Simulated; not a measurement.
# PdF4: a trial structure relaxed

Where does PdF4 go from the start given, structure listed in a database for this formula (P1, No. 1)?

Program: an electronic-structure code. Level of theory: DFT PBE, scalar-relativistic, plane waves, PAW. These are calculated values, not measurements.

## (1) Starting point

It takes space group P1 (No. 1, triclinic). Conventional cell: a = 5.582 Å, b = 5.582 Å, c = 5.649 Å, α = 106.87°, β = 106.87°, γ = 114.37°. Pd (site symmetry 1) is surrounded by 6 F at 1.82 to 2.06 Å. Pd (site symmetry 1) has 6 F at 1.82 to 2.07 Å as nearest neighbours. F (site symmetry 1) is surrounded by 1 Pd at 1.82 Å. F (site symmetry 1) has 1 Pd at 1.91 Å as nearest neighbours. Around F (site symmetry 1) lie 2 Pd at 2.02 to 2.04 Å. Around F (site symmetry 1) lie 2 Pd at 1.98 to 2.06 Å. Around F (site symmetry 1) lie 2 Pd at 2.02 to 2.07 Å. F (site symmetry 1) is surrounded by 2 Pd at 2.02 to 2.03 Å. Only part of the 10 independent sites is listed.

Cell or atoms stand a little off a more symmetric structure (I4_1md at a tolerance of 0.3 Å), so results at this geometry aren't those of that ideal crystal.

As a file:

```
CELL_PARAMETERS angstrom
5.58209 0.00000 0.00000
-2.30363 5.08459 0.00000
-1.63923 -2.54230 4.77135
ATOMIC_POSITIONS crystal
Pd 0.25641 0.76279 0.50555
Pd 0.01469 0.00869 0.00726
F 0.41825 0.20524 0.18352
F 0.02626 0.24623 0.82157
F 0.01568 0.30759 0.31220
F 0.98271 0.70294 0.69036
F 0.55397 0.76282 0.81163
F 0.94826 0.73533 0.18264
F 0.49421 0.77208 0.32091
F 0.45564 0.16860 0.68696
```

## (2) Probe: one point at the start

Contents of input.yaml:

```yaml
crystal:
  lattice:
    - [5.5820940845, 0.0, 0.0]
    - [-2.3036281133, 5.0845916143, 0.0]
    - [-1.6392329856, -2.5422958071, 4.771355]
  atoms:
    - { symbol: Pd, position: [0.256409, 0.762793, 0.505546] }
    - { symbol: Pd, position: [0.014687, 0.008694, 0.007259] }
    - { symbol: F, position: [0.418255, 0.205243, 0.18352] }
    - { symbol: F, position: [0.026263, 0.246227, 0.821573] }
    - { symbol: F, position: [0.015683, 0.307594, 0.312196] }
    - { symbol: F, position: [0.982714, 0.702943, 0.69036] }
    - { symbol: F, position: [0.553965, 0.762818, 0.811632] }
    - { symbol: F, position: [0.948256, 0.735335, 0.182636] }
    - { symbol: F, position: [0.494209, 0.772079, 0.320906] }
    - { symbol: F, position: [0.455639, 0.168597, 0.686964] }
basis:
  ecutwfc: 420
kpoints:
  mp_grid: { grid: [4, 4, 4] }
hamiltonian:
  xc: pbe
scf:
  occupations: { method: gaussian, width: 0.1 }
  lower_state_search: "off"
output:
  forces: true
  stress: true
  eigenvalues: true
```

Started as:

```sh
> dft run input.yaml --threads 1 --pin off --max-ram 2560MiB --backend cpu --events-out ev --progress --plain --runs-dir out
```

What it wrote, cut to the lines that bear on the results:

```text
Warning: RAYON_NUM_THREADS=1 ignored (pool sized by the plan → 1); use --threads N
[...]
Pseudopotentials: kind: paw
Pseudopotential: Pd, paw, valence charge 18, recommended cutoff 420 eV (normal), Pd.paw
Pseudopotential: F, paw, valence charge 7, recommended cutoff 420 eV (normal), F.paw
Functional definition: PBE
[...]
Crystal: 10 atoms, lattice volume = 135.424 Å³
Basis set: ecut = 420 eV, 2643 PW (Γ), exchange–correlation on 80×80×80 points (8 copies of the dense FFT grid, shifted against one another)
Bands: 56, of which v1, the nominal top of the filled ones, is band 46 counted from 1 (45 counted from 0)
Symmetry: 1 space group operations
Space group: P1 (ITA 1), of the structure as read, at distance tolerance 5.1e-5 Å
[...]
Entropy (-TS):   -0.000000 eV (-0.000 meV/atom)
Fermi energy:    3.096336 eV
[...]
--- Forces (eV/Å), atoms counted from 1 ---
  atom   1  Pd     1.16588046    -0.86398218    -0.93725051
  atom   2  Pd    -1.75392576     0.89903795    -1.22405086
  atom   3  F      0.99292384     0.20609882     0.64373281
  atom   4  F      0.14900796    -0.81355673     0.33579533
  atom   5  F      0.26707173    -0.32610314    -0.21399659
  atom   6  F      0.08523423     0.21784641     0.18386405
  atom   7  F     -0.32261943     0.24978984    -0.19664630
  atom   8  F      0.38466533    -0.20151410     0.62486786
[...]
--- Stress (GPa, compression-positive) ---
       -1.005000       0.759966       0.925863
        0.759966       0.057487       1.934181
        0.925864       1.934182      -1.290867
  P = ⅓ Tr σ = -0.7461 GPa (-7.461 kbar)
--- Band table (eV; the first three rows and the last of 36) ---
[...]
```

Run time: 20 s. Hardware: 1 thread of Arm Neoverse V2, shared host; peak memory 0.45 GiB.

The probe gives pressure -0.7 GPa, largest force 2.32 eV/Å, gap on this mesh 0.67 eV. Stress or forces are large, so a loose relaxation on a coarse mesh comes first.

(Continued in part 2 of 3.)
